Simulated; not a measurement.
# NaBF4: a trial structure relaxed

Aim: relax NaBF4 from this start, structure reported for this formula (Cmcm, No. 63), and see where it ends.

Program: an electronic-structure code. Level of theory: DFT PBE, scalar-relativistic, plane waves, PAW. These are calculated values, not measurements.

## 1. The starting structure

It takes space group Cmcm (No. 63, orthorhombic). Conventional cell: a = 6.837 Å, b = 6.262 Å, c = 6.792 Å, α = 90.00°, β = 90.00°, γ = 90.00°. Around Na (site symmetry m2m) lie 8 F at 2.30 to 2.61 Å. B (site symmetry m2m) has 4 F at 1.39 Å as nearest neighbours. F (site symmetry m) has 1 B at 1.39 Å as nearest neighbours.

Structure file:

```cif
data_structure
_symmetry_space_group_name_H-M 'Cmcm'
_symmetry_Int_Tables_number 63
_cell_length_a 6.8368
_cell_length_b 6.2619
_cell_length_c 6.7916
_cell_angle_alpha 90.000
_cell_angle_beta 90.000
_cell_angle_gamma 90.000
_cell_volume 290.76
loop_
_atom_site_label
_atom_site_type_symbol
_atom_site_symmetry_multiplicity
_atom_site_Wyckoff_symbol
_atom_site_fract_x
_atom_site_fract_y
_atom_site_fract_z
_atom_site_occupancy
Na1 Na 4 c 0.50000 0.15520 0.25000 1
B1 B 4 c 0.50000 0.66080 0.25000 1
F1 F 8 f 0.50000 0.79200 0.08460 1
F2 F 8 g 0.16440 0.03120 0.25000 1
```

## 2. Probe: one point at the start

File input.yaml:

```yaml
crystal:
  lattice:
    - [3.4184, -3.13095, 0.0]
    - [3.4184, 3.13095, 0.0]
    - [0.0, 0.0, 6.7916]
  atoms:
    - { symbol: Na, position: [0.3448, 0.6552, 0.25] }
    - { symbol: Na, position: [0.6552, 0.3448, 0.75] }
    - { symbol: B, position: [0.8392, 0.1608, 0.25] }
    - { symbol: B, position: [0.1608, 0.8392, 0.75] }
    - { symbol: F, position: [0.708, 0.292, 0.0846] }
    - { symbol: F, position: [0.292, 0.708, 0.5846] }
    - { symbol: F, position: [0.292, 0.708, 0.9154] }
    - { symbol: F, position: [0.708, 0.292, 0.4154] }
    - { symbol: F, position: [0.1332, 0.1956, 0.25] }
    - { symbol: F, position: [0.8668, 0.8044, 0.75] }
    - { symbol: F, position: [0.1956, 0.1332, 0.75] }
    - { symbol: F, position: [0.8044, 0.8668, 0.25] }
basis:
  ecutwfc: 420
kpoints:
  mp_grid: { grid: [4, 4, 4] }
hamiltonian:
  xc: pbe
scf:
  occupations: { method: gaussian, width: 0.1 }
  lower_state_search: "off"
output:
  forces: true
  stress: true
  eigenvalues: true
```

Run with:

```console
$ dft run input.yaml --threads 1 --pin off --max-ram 2560MiB --backend cpu --events-out ev --progress --plain --runs-dir out
```

Log (excerpt; [...] marks lines left out):

```text
[...]
SCF converged after 6 iterations
Free energy (F): -9764.705226 eV
[...]
E sigma→0 (E₀):  -9764.705226 eV
Fermi energy:    3.196942 eV
[...]
--- Forces (eV/Å), atoms counted from 1 ---
  atom   1  Na     0.00000000     0.00719647     0.00000000
  atom   2  Na     0.00000000    -0.00719647     0.00000000
  atom   3  B      0.00000000    -0.00473850     0.00000000
  atom   4  B      0.00000000     0.00473850     0.00000000
  atom   5  F      0.00000000     0.50902729    -0.74820114
  atom   6  F      0.00000000    -0.50902729    -0.74820114
  atom   7  F      0.00000000    -0.50902729     0.74820114
  atom   8  F      0.00000000     0.50902729     0.74820114
[...]
--- Stress (GPa, compression-positive) ---
        5.141108       0.000000       0.000000
        0.000000       4.734448       0.000000
        0.000000       0.000000       5.224923
  P = ⅓ Tr σ = 5.0335 GPa (50.335 kbar)
--- Band table (eV; the first three rows and the last of 21) ---
[...]
```

Run time: 13 s. Hardware: 1 thread of Arm Neoverse N1, shared host; peak memory 0.41 GiB.

The probe gives pressure 5.0 GPa, largest force 0.99 eV/Å, gap on this mesh 8.03 eV. With stress or forces this large, a rough relaxation on a coarse mesh goes ahead of the careful one.

(Part 1 of 3 ends here.)
